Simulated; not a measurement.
# B4Pd: a trial structure relaxed, part 2 of 2

Where does this trial cell of B4Pd go when cell and atoms are let free?

DFT PBE, scalar-relativistic, plane waves, PAW.

**4. Spin check on a coarse mesh**

input.yaml

```yaml
crystal:
  lattice:
    - [-2.366290277, 2.366290277, 2.366290277]
    - [2.366290277, -2.366290277, 2.366290277]
    - [2.366290277, 2.366290277, -2.366290277]
  atoms:
    - { symbol: B, position: [0.0, 0.0, 0.5] }
    - { symbol: B, position: [0.0, 0.5, 0.0] }
    - { symbol: B, position: [0.5, 0.0, 0.0] }
    - { symbol: B, position: [0.5, 0.5, 0.5] }
    - { symbol: Pd, position: [0.0, 0.0, 0.0], spin: 1.0 }
basis:
  ecutwfc: 420
kpoints:
  mp_grid: { grid: [6, 6, 6] }
hamiltonian:
  xc: pbe
scf:
  occupations: { method: gaussian, width: 0.1 }
  lower_state_search: "off"
output:
  forces: true
  stress: true
  eigenvalues: true
  populations: true
magnetization:
  spin_polarized: true
```

Run with:

```sh
$ dft run input.yaml --threads 1 --pin off --max-ram 2560MiB --backend cpu --events-out ev --progress --plain --runs-dir out
```

Standard output, shortened:

```text
[...]
SCF converged after 14 iterations
Magnetization: 0.0000 μB (15.0000 up, 15.0000 down)
Absolute magnetization: 0.0000 μB (∫|ρ↑−ρ↓|, with the PAW one-centre terms)
Spin contamination: 0.0000 ħ² per cell (⟨S²⟩ above its minimum at these occupations)
Per-site moments (μB) at R_I (Å): [(1.1638927904170454e-6, 0.845322840701673), (1.1638927905128563e-6, 0.845322840701673), (1.1638927903617924e-6, 0.845322840701673), (1.1638927902837072e-6, 0.845322840701673), (2.472186999325276e-6, 0.845322840701673)]
Free energy (F): -7588.679517 eV
[...]
E sigma→0 (E₀):  -7588.668860 eV
Entropy (-TS):   -0.021314 eV (-4.263 meV/atom)
Fermi energy:    11.112403 eV
[...]
--- Forces (eV/Å), atoms counted from 1 ---
  atom   1  B      0.00000000     0.00000000    -0.00000000
  atom   2  B      0.00000000    -0.00000000     0.00000000
  atom   3  B      0.00000000    -0.00000000    -0.00000000
  atom   4  B      0.00000000    -0.00000000     0.00000000
  atom   5  Pd    -0.00000000     0.00000000     0.00000000
[...]
--- Stress (GPa, compression-positive) ---
        0.364633      -0.000000      -0.000000
       -0.000000       0.364633       0.000000
       -0.000000       0.000000       0.364633
  P = ⅓ Tr σ = 0.3646 GPa (3.646 kbar)
--- Band table (eV; the first three rows and the last of 32) ---
  k-point 0 ↑: bands = ["-76.5639", "-42.3035", "-42.3035", "-42.3035", "-1.5456", "2.9463", "2.9463", "2.9463", "5.3452", "5.3452", "8.0924", "8.0924", "8.0924", "8.8895", "8.8895", "8.8895", "13.1753", "13.1753", "13.1753", "16.8969", "16.8969"]
[...]
--- Löwdin populations: 5 sites ---
  site symbol       q [e]    m [muB]
     0      B      3.2960     0.0000
     1      B      3.2960     0.0000
     2      B      3.2960     0.0000
     3      B      3.2960     0.0000
     4     Pd     16.6910     0.0000
  spilling = 0.004169 (of n_electrons = 30.000000)
```

Run time: 2 s. Hardware: 1 thread of Intel Xeon 6975P-C (Granite Rapids), shared host; peak memory 0.34 GiB.

Per atom:

| atom | Löwdin electrons |
| --- | --- |
| B1 | 3.30 |
| B2 | 3.30 |
| B3 | 3.30 |
| B4 | 3.30 |
| Pd5 | 16.69 |

The same cell is solved with trial moments on Pd. The largest site moment that stays is 0.00 μB and the cell's total 0.00 μB. The workflow keeps spin only above 0.25 μB on a site, so the next run goes without spin.

**5. Relaxation on the finer mesh**

The end of the coarse run is made exact in the group found at a tolerance of 0.06 Å and reduced to its primitive cell.

input.yaml

```yaml
crystal:
  lattice:
    - [-2.366290277, 2.366290277, 2.366290277]
    - [2.366290277, -2.366290277, 2.366290277]
    - [2.366290277, 2.366290277, -2.366290277]
  atoms:
    - { symbol: B, position: [0.0, 0.0, 0.5] }
    - { symbol: B, position: [0.0, 0.5, 0.0] }
    - { symbol: B, position: [0.5, 0.0, 0.0] }
    - { symbol: B, position: [0.5, 0.5, 0.5] }
    - { symbol: Pd, position: [0.0, 0.0, 0.0] }
basis:
  ecutwfc: 420
kpoints:
  mp_grid: { grid: [12, 12, 12] }
hamiltonian:
  xc: pbe
scf:
  occupations: { method: gaussian, width: 0.1 }
output:
  forces: true
  stress: true
  eigenvalues: true
relax:
  adjacent_minimum: "off"
  f_tol: 0.01
  max_steps: 80
  cell: { stress_tol: 0.05 }
```

Run with:

```sh
$ dft run input.yaml --threads 1 --pin off --max-ram 2560MiB --backend cpu --events-out ev --progress --plain --runs-dir out
```

Standard output:

```text
Warning: RAYON_NUM_THREADS=1 ignored (pool sized by the plan → 1); use --threads N
Engine: dft, x86_64-unknown-linux-gnu
Pseudopotentials: kind: paw
Pseudopotential: B, paw, valence charge 3, recommended cutoff 420 eV (normal), B.paw
Pseudopotential: Pd, paw, valence charge 18, recommended cutoff 420 eV (normal), Pd.paw
Functional definition: PBE
  parameter kappa = 0.804
  parameter beta = 0.06672455060314922
  exchange = pbe_x(kappa = kappa, mu = beta*pi^2/3)
  correlation = pbe_c(beta = beta)
Crystal: 5 atoms, lattice volume = 52.999 Å³
Basis set: ecut = 420 eV, 1055 PW (Γ), exchange–correlation on 60×60×60 points (8 copies of the dense FFT grid, shifted against one another)
Bands: 20, of which v1, the nominal top of the filled ones, is band 15 counted from 1 (14 counted from 0)
Symmetry: 48 space group operations
Space group: Im-3m (ITA 229), of the structure as read, at distance tolerance 3.8e-5 Å
k-points: 72 of 1728
Non-local potential: B, projectors of the file, l = 0: 2, l = 1: 2, l = 2: 1
Non-local potential: Pd, projectors of the file, l = 0: 2, l = 1: 2, l = 2: 2, l = 3: 1
PAW form: soft (Blöchl's): semilocal exchange-correlation on the pseudo side does not see the compensation charge
PAW one-centre angular grid: B, 110 points (default); XC on 64 Gauss nodes
PAW one-centre angular grid: Pd, 590 points (default); XC on 64 Gauss nodes
Initial density: superposition of atomic densities (neutral atoms: chi_scale 0, normalization atom), corrected by the library's trained network
Initial wavefunctions: pseudopotential atomic-orbital guess
Functional: x = pbe(κ = 0.804, μ = 0.2195149727645171), c = pbe(β = 0.06672455060314922)
SCF iter   1: F=—  HF=-7588.791479 eV  |F-HF|=—  |Δ(HF+E_count)|=         —  Δρ=2.09e-2  dr2=3.14e-1  ethr=1.77e-3  ⟨swp⟩=5.0  Hψ=6706  notcnv=0
preconditioner: auto → Kerker (q_TF=auto, 2.481 Å⁻¹)  [metal: Δε(μ)=0.066 eV  Ē_g=8.884 eV  σ=0.100 eV  W_gap=0.34  n_scr=12 (ndim 8)  ℏωp=23.9 eV  f_vac=0.000  D(μ)=2.33/eV (n_scr^D=18)]
SCF iter   2: F=—  HF=-7588.731558 eV  |F-HF|=—  |Δ(HF+E_count)|=   5.99e-2  Δρ=7.37e-3  dr2=1.19e-2  ethr=1.05e-3  ⟨swp⟩=2.7  Hψ=3057  notcnv=0  defer=24
SCF iter   3: F=—  HF=-7588.729796 eV  |F-HF|=—  |Δ(HF+E_count)|=   1.76e-3  Δρ=3.34e-3  dr2=2.64e-3  ethr=3.97e-5  ⟨swp⟩=2.8  Hψ=2547  notcnv=0  defer=24
SCF iter   4: F=—  HF=-7588.729278 eV  |F-HF|=—  |Δ(HF+E_count)|=   5.18e-4  Δρ=4.24e-4  dr2=4.39e-5  ethr=8.79e-6  ⟨swp⟩=2.2  Hψ=2529  notcnv=0  defer=24
SCF iter   5: F=—  HF=-7588.729279 eV  |F-HF|=—  |Δ(HF+E_count)|=   7.85e-7  Δρ=4.66e-5  dr2=1.78e-6  ethr=1.46e-7  ⟨swp⟩=2.1  Hψ=2277  notcnv=0  defer=24
SCF iter   6: F=-7588.729278 eV  HF=-7588.729278 eV  |F-HF|=1.04e-8  |Δ(HF+E_count)|=   1.02e-7  Δρ=8.18e-6  dr2=4.70e-8  ethr=3.33e-10  ⟨swp⟩=7.2  Hψ=6508  notcnv=0
SCF 1 converged in 6 iterations: F = -7588.729278 eV  dr2 = 4.70e-8
relax step   1: F+E_penalty+E_count = -7588.72927845 eV  Δ(F+E_penalty+E_count) = +0.000e0 eV  max|allowed force component| = 4.733e-31 eV/Å  Δτ_max = 0.0000 Å  P = +0.606 GPa  Ω = 52.999 Å³  (6 SCF iters, dr2 threshold 1.00e-7 eV, accepted)
Crystal: 5 atoms, lattice volume = 53.133 Å³
Initial density: handed on by an earlier stage of this run
Initial wavefunctions: those handed on with the density
iter 1 solved again at ethr=1.02e-6 eV; its pass at ethr=3.10e-3 eV (dr2=3.07e-4 eV) is discarded
SCF iter   1: F=—  HF=-7588.729487 eV  |F-HF|=—  |Δ(HF+E_count)|=         —  Δρ=6.36e-4  dr2=3.33e-4  ethr=1.02e-6  ⟨swp⟩=1.0  Hψ=6971  notcnv=0
preconditioner: auto → Kerker (q_TF=auto, 2.480 Å⁻¹)  [metal: Δε(μ)=0.023 eV  Ē_g=8.736 eV  σ=0.100 eV  W_gap=0.13  n_scr=12 (ndim 8)  ℏωp=23.9 eV  f_vac=0.000  D(μ)=2.31/eV (n_scr^D=18)]
SCF iter   2: F=—  HF=-7588.729427 eV  |F-HF|=—  |Δ(HF+E_count)|=   5.97e-5  Δρ=2.56e-4  dr2=1.66e-5  ethr=1.02e-6  ⟨swp⟩=2.5  Hψ=2205  notcnv=0
SCF iter   3: F=—  HF=-7588.729424 eV  |F-HF|=—  |Δ(HF+E_count)|=   3.35e-6  Δρ=1.16e-4  dr2=5.12e-6  ethr=5.54e-8  ⟨swp⟩=2.9  Hψ=2622  notcnv=0
SCF iter   4: F=—  HF=-7588.729422 eV  |F-HF|=—  |Δ(HF+E_count)|=   1.23e-6  Δρ=4.28e-5  dr2=6.31e-7  ethr=1.71e-8  ⟨swp⟩=2.0  Hψ=2420  notcnv=0
SCF iter   5: F=-7588.729422 eV  HF=-7588.729422 eV  |F-HF|=9.60e-9  |Δ(HF+E_count)|=   1.83e-7  Δρ=7.08e-6  dr2=2.35e-8  ethr=1.67e-9  ⟨swp⟩=4.1  Hψ=4710  notcnv=0
SCF 2 converged in 5 iterations: F = -7588.729422 eV  dr2 = 2.35e-8
relax step   2: F+E_penalty+E_count = -7588.72942209 eV  Δ(F+E_penalty+E_count) = -1.436e-4 eV  max|allowed force component| = 8.191e-30 eV/Å  Δτ_max = 0.0000 Å  P = +0.138 GPa  Ω = 53.133 Å³  energy of the carried Pulay correction = -1.673e-4 eV  (5 SCF iters, dr2 threshold 5.00e-7 eV, accepted)
Crystal: 5 atoms, lattice volume = 53.173 Å³
iter 1 solved again at ethr=9.20e-8 eV; its pass at ethr=3.10e-3 eV (dr2=2.76e-5 eV) is discarded
SCF iter   1: F=—  HF=-7588.729392 eV  |F-HF|=—  |Δ(HF+E_count)|=         —  Δρ=1.90e-4  dr2=2.98e-5  ethr=9.20e-8  ⟨swp⟩=1.0  Hψ=6939  notcnv=0
preconditioner: auto → Kerker (q_TF=auto, 2.480 Å⁻¹)  [metal: Δε(μ)=0.024 eV  Ē_g=8.727 eV  σ=0.100 eV  W_gap=0.13  n_scr=12 (ndim 8)  ℏωp=23.9 eV  f_vac=0.000  D(μ)=2.31/eV (n_scr^D=18)]
SCF iter   2: F=—  HF=-7588.729390 eV  |F-HF|=—  |Δ(HF+E_count)|=   1.47e-6  Δρ=7.92e-5  dr2=1.62e-6  ethr=9.20e-8  ⟨swp⟩=2.5  Hψ=2207  notcnv=0
SCF iter   3: F=—  HF=-7588.729390 eV  |F-HF|=—  |Δ(HF+E_count)|=   3.22e-7  Δρ=3.60e-5  dr2=5.10e-7  ethr=5.41e-9  ⟨swp⟩=2.8  Hψ=2593  notcnv=0
SCF iter   4: F=—  HF=-7588.729390 eV  |F-HF|=—  |Δ(HF+E_count)|=   1.03e-7  Δρ=1.67e-5  dr2=9.83e-8  ethr=1.70e-9  ⟨swp⟩=1.0  Hψ=1449  notcnv=0
SCF iter   5: F=-7588.729390 eV  HF=-7588.729390 eV  |F-HF|=1.94e-9  |Δ(HF+E_count)|=   2.57e-8  Δρ=3.37e-6  dr2=5.02e-9  ethr=1.58e-10  ⟨swp⟩=4.0  Hψ=4722  notcnv=0
SCF 3 converged in 5 iterations: F = -7588.729390 eV  dr2 = 5.02e-9
relax step   3: F+E_penalty+E_count = -7588.72938977 eV  Δ(F+E_penalty+E_count) = +3.232e-5 eV  max|allowed force component| = 6.883e-30 eV/Å  Δτ_max = 0.0000 Å  P = +0.000 GPa  Ω = 53.173 Å³  energy of the carried Pulay correction = -2.166e-4 eV  (5 SCF iters, dr2 threshold 4.73e-8 eV, accepted)
Initial wavefunctions: pseudopotential atomic-orbital guess (no wavefunctions were taken with the density)
iter 1 solved again at ethr=4.41e-9 eV; its pass at ethr=3.10e-3 eV (dr2=1.32e-6 eV) is discarded
SCF iter   1: F=—  HF=-7588.729587 eV  |F-HF|=—  |Δ(HF+E_count)|=         —  Δρ=8.93e-6  dr2=9.86e-9  ethr=4.41e-9  ⟨swp⟩=3.6  Hψ=11005  notcnv=0
preconditioner: auto → Kerker (q_TF=auto, 2.480 Å⁻¹)  [metal: Δε(μ)=0.024 eV  Ē_g=8.726 eV  σ=0.100 eV  W_gap=0.13  n_scr=12 (ndim 8)  ℏωp=23.9 eV  f_vac=0.000  D(μ)=2.31/eV (n_scr^D=18)]
SCF iter   2: F=—  HF=-7588.729591 eV  |F-HF|=—  |Δ(HF+E_count)|=   4.43e-6  Δρ=4.72e-6  dr2=3.71e-9  ethr=3.29e-11  ⟨swp⟩=2.5  Hψ=2415  notcnv=0
SCF iter   3: F=—  HF=-7588.729591 eV  |F-HF|=—  |Δ(HF+E_count)|=   5.49e-9  Δρ=1.48e-6  dr2=1.15e-9  ethr=1.24e-11  ⟨swp⟩=2.0  Hψ=2223  notcnv=0
SCF iter   4: F=—  HF=-7588.729591 eV  |F-HF|=—  |Δ(HF+E_count)|=  1.34e-10  Δρ=3.11e-7  dr2=5.39e-11  ethr=3.84e-12  ⟨swp⟩=2.9  Hψ=2564  notcnv=0
SCF iter   5: F=-7588.729591 eV  HF=-7588.729591 eV  |F-HF|=3.64e-12  |Δ(HF+E_count)|=  1.82e-11  Δρ=7.09e-8  dr2=2.28e-12  ethr=1.00e-12  ⟨swp⟩=4.1  Hψ=4465  notcnv=0
SCF 4 converged in 5 iterations: F = -7588.729591 eV  dr2 = 2.28e-12
relax step   4: F+E_penalty+E_count = -7588.72959126 eV  Δ(F+E_penalty+E_count) = -2.015e-4 eV  max|allowed force component| = 5.696e-30 eV/Å  Δτ_max = 0.0000 Å  P = +0.003 GPa  Ω = 53.173 Å³  stress off target by 3.41e-3 GPa  SCF on the basis re-selected at this cell (its energy is not comparable with the rows above)  (5 SCF iters)
basis re-selected at this cell: Δ(F+E_penalty+E_count) = -2.015e-4 eV, ΔP = +0.003 GPa vs the last step (what re-selecting the basis moved, of the pressure what is left beyond the Pulay correction that the steps carried, after the strain that the cell walked since its last selection, with what the two solves' SCF thresholds leave and, on support functions, any second-order correction that the steps lacked; it is no measure of the basis error at this ecutwfc). This SCF's stress stands 3.41e-3 GPa from its target on what of the cell is left free (relax.cell.stress_tol is 5.00e-2 GPa) and its largest allowed force component is 5.70e-30 eV/Å (relax.f_tol is 1.00e-2 eV/Å): within both
SCF converged after 5 iterations
Free energy (F): -7588.729591 eV
Harris-Foulkes:  -7588.729591 eV  (|F-HF|=3.64e-12)
Internal energy: -7588.718019 eV  (E = F + TS)
E sigma→0 (E₀):  -7588.723805 eV
Entropy (-TS):   -0.011572 eV (-2.314 meV/atom)
Fermi energy:    11.057357 eV
--- Per-component energies (eV) ---
  E_band       = -295.940039
  E_kinetic    = 684.177458
  E_local      = -3082.181643  (includes V_loc(G=0)·N_el)
  E_nonlocal   = 259.819139
  E_hartree    = 1267.148824
  E_xc         = -291.006619
  E_vxc        = -356.463103  (∫ρ·V_xc dr)
  E_paw        = -4061.133659  (= ΣΔE_a)
  E_vpaw       = -335.589724  (= ΣTr[D̂ρ^β])
  E_aug_tail   = 0.000186  (compensation charges beyond the density's cutoff)
  E_ewald      = -2365.541706
  E_smearing   = -0.011572  (= −TS)
  E_closure    = -0.000000  (closes the sum)
  Σ components = -7588.729591   (vs F -7588.729591, Δ=0.00e0)
--- Forces (eV/Å), atoms counted from 1 ---
  atom   1  B      0.00000000    -0.00000000     0.00000000
  atom   2  B      0.00000000    -0.00000000     0.00000000
  atom   3  B      0.00000000    -0.00000000    -0.00000000
  atom   4  B      0.00000000    -0.00000000     0.00000000
  atom   5  Pd     0.00000000    -0.00000000     0.00000000
  max |Σ_I F_I| component: 9.65e-30 eV/Å
--- Stress (GPa, compression-positive) ---
        0.003413       0.000000       0.000000
       -0.000000       0.003413       0.000000
        0.000000       0.000000       0.003413
  P = ⅓ Tr σ = 0.0034 GPa (0.034 kbar)
--- Band table (eV; the first three rows and the last of 72) ---
  k-point 0: bands = ["-76.5607", "-42.3018", "-42.3018", "-42.3018", "-1.5718", "2.9328", "2.9328", "2.9328", "5.3380", "5.3380", "8.0492", "8.0492", "8.0492", "8.8459", "8.8459", "8.8459", "13.1112", "13.1112", "13.1112", "16.8289"]
  k-point 1: bands = ["-76.5607", "-42.3017", "-42.3017", "-42.3016", "-1.4891", "2.8817", "2.8964", "2.9638", "5.2577", "5.2992", "7.6747", "7.8924", "8.0603", "8.9176", "8.9596", "8.9738", "13.1386", "13.2683", "13.3043", "16.5524"]
  k-point 2: bands = ["-76.5608", "-42.3017", "-42.3015", "-42.3014", "-1.2438", "2.7500", "2.7871", "3.0548", "5.0823", "5.2049", "6.7364", "7.4902", "8.0274", "9.1828", "9.3099", "9.3196", "13.2283", "13.6032", "13.6858", "15.9362"]
  k-point 71: bands = ["-76.5609", "-42.2999", "-42.2999", "-42.2999", "3.0451", "3.0451", "3.3552", "3.3552", "3.3552", "3.7419", "3.7419", "3.7419", "3.7856", "9.3550", "9.3550", "13.7631", "14.1263", "14.1263", "14.1263", "19.2675"]
--- Relaxed structure (3 steps of the walk, 3 accepted, 1 SCFs on fresh bases) ---
  F+E_penalty+E_count = -7588.72959126 eV   max|allowed force component| = 5.696e-30 eV/Å   (the final SCF, on the basis selected at the relaxed cell)
  cell:  # Å, volume = 53.1725 Å³
    - [-2.368876792884455, 2.368876792884455, 2.368876792884455]
    - [2.368876792884455, -2.368876792884455, 2.368876792884455]
    - [2.368876792884455, 2.368876792884455, -2.368876792884455]
  atoms:
    - { symbol: B, position: [0.0, 0.0, 0.5] }
    - { symbol: B, position: [0.0, 0.5, 0.0] }
    - { symbol: B, position: [0.5, 0.0, 0.0] }
    - { symbol: B, position: [0.5, 0.5, 0.5] }
    - { symbol: Pd, position: [7.020970188350162e-38, 1.4041940377439481e-37, 6.226143375507413e-38] }
```

It took 7.7 s on 1 thread of Intel Xeon 6975P-C (Granite Rapids), shared host; peak memory 0.43 GiB.

Step by step:

```csv
step,E - E(step 1) (eV/cell),largest force component (eV/Å),pressure (GPa),volume (Å³)
1,0.0000,0.0000,0.61,53.00
2,-0.0001,0.0000,0.14,53.13
3,-0.0001,0.0000,0.00,53.17
4,-0.0003,0.0000,0.00,53.17
```

Step 1 is the start. Step 4 repeats the geometry before it on a plane-wave basis chosen anew for that cell, so its energy need not be comparable with the rows above.

Lengths and angles in the start's conventional setting:

|  | before | after | change |
| --- | --- | --- | --- |
| a (Å) | 4.733 | 4.738 | +0.1 % |
| b (Å) | 4.733 | 4.738 | +0.1 % |
| c (Å) | 4.733 | 4.738 | +0.1 % |
| volume (Å³/atom) | 10.60 | 10.63 | +0.3 % |
| shortest distance (Å) | 2.049 | 2.052 | +0.1 % |
| space group (0.01 Å) | Im-3m | Im-3m | same |

The run keeps the 48 symmetry operations of the start, so it could not have lowered the symmetry.

**6. Changed: lower_state_search off, f_tol 0.005, max_displacement 0.05**

input.yaml: that of step 5 with these lines changed.

```diff
@@ -19,10 +19,12 @@
   occupations: { method: gaussian, width: 0.1 }
+  lower_state_search: "off"
 output:
   forces: true
+  eigenvalues: true
   stress: true
-  eigenvalues: true
 relax:
   adjacent_minimum: "off"
-  f_tol: 0.01
+  f_tol: 0.005
   max_steps: 80
   cell: { stress_tol: 0.05 }
+  max_displacement: 0.05
```

Run with:

```sh
$ dft run input.yaml --threads 1 --pin off --max-ram 2560MiB --backend cpu --events-out ev --progress --plain --runs-dir out
```

Standard output, shortened:

```text
Warning: RAYON_NUM_THREADS=1 ignored (pool sized by the plan → 1); use --threads N
[...]
Pseudopotentials: kind: paw
Pseudopotential: B, paw, valence charge 3, recommended cutoff 420 eV (normal), B.paw
Pseudopotential: Pd, paw, valence charge 18, recommended cutoff 420 eV (normal), Pd.paw
Functional definition: PBE
[...]
Crystal: 5 atoms, lattice volume = 52.999 Å³
Basis set: ecut = 420 eV, 1055 PW (Γ), exchange–correlation on 60×60×60 points (8 copies of the dense FFT grid, shifted against one another)
Bands: 20, of which v1, the nominal top of the filled ones, is band 15 counted from 1 (14 counted from 0)
Symmetry: 48 space group operations
Space group: Im-3m (ITA 229), of the structure as read, at distance tolerance 3.8e-5 Å
k-points: 72 of 1728
[...]
SCF iter   1: F=—  HF=-7588.791479 eV  |F-HF|=—  |Δ(HF+E_count)|=         —  Δρ=2.09e-2  dr2=3.14e-1  ethr=1.77e-3  ⟨swp⟩=5.0  Hψ=6706  notcnv=0
[...]
  P = ⅓ Tr σ = 0.0034 GPa (0.034 kbar)
--- Band table (eV; the first three rows and the last of 72) ---
  k-point 0: bands = ["-76.5607", "-42.3018", "-42.3018", "-42.3018", "-1.5718", "2.9328", "2.9328", "2.9328", "5.3380", "5.3380", "8.0492", "8.0492", "8.0492", "8.8459", "8.8459", "8.8459", "13.1112", "13.1112", "13.1112", "16.8289"]
[...]
--- Relaxed structure (3 steps of the walk, 3 accepted, 1 SCFs on fresh bases) ---
  F+E_penalty+E_count = -7588.72959126 eV   max|allowed force component| = 5.696e-30 eV/Å   (the final SCF, on the basis selected at the relaxed cell)
  cell:  # Å, volume = 53.1725 Å³
    - [-2.368876792884455, 2.368876792884455, 2.368876792884455]
    - [2.368876792884455, -2.368876792884455, 2.368876792884455]
    - [2.368876792884455, 2.368876792884455, -2.368876792884455]
  atoms:
    - { symbol: B, position: [0.0, 0.0, 0.5] }
    - { symbol: B, position: [0.0, 0.5, 0.0] }
    - { symbol: B, position: [0.5, 0.0, 0.0] }
    - { symbol: B, position: [0.5, 0.5, 0.5] }
    - { symbol: Pd, position: [7.020970188350162e-38, 1.4041940377439481e-37, 6.226143375507413e-38] }
```

Wall time 7.7 s (1 thread of Intel Xeon 6975P-C (Granite Rapids), shared host); peak memory 0.43 GiB.

| run | ending | energy change | pressure (GPa) | gap (eV) | force (eV/Å) | cycles | time |
| --- | --- | --- | --- | --- | --- | --- | --- |
| step 5 | converged | 0 | 0.0 | 0.00 | 0.00 | - | 7.7 s |
| variant | converged | 0.0 meV/atom | 0.0 | 0.00 | 0.00 | - | 7.7 s |

The changed input (search for lower states, convergence setting and walk settings) leaves the energy the same to the digits printed.

**7. Outcome**

What follows sums up all 2 parts. Changes of volume or cell count from the first structure of part 1.

| quantity | value |
| --- | --- |
| symmetry at the end (tolerance 0.05 Å) | space group Im-3m (No. 229) |
| conventional cell | a = 4.738 Å, b = 4.738 Å, c = 4.738 Å, α = 90.00°, β = 90.00°, γ = 90.00° |
| volume | 10.63 Å³/atom |
| energy over the elements | +1.56 eV/atom |
| gap on the mesh | none (metal) |

**Reading.** The space group Im-3m (No. 229) is kept, and the volume per atom grows by 18.9 % from the first guess. With a positive formation energy it can't be a ground state. No finished test with a distortion of lower symmetry is shown, so the end may be a saddle point. Other magnetic orders were not searched.
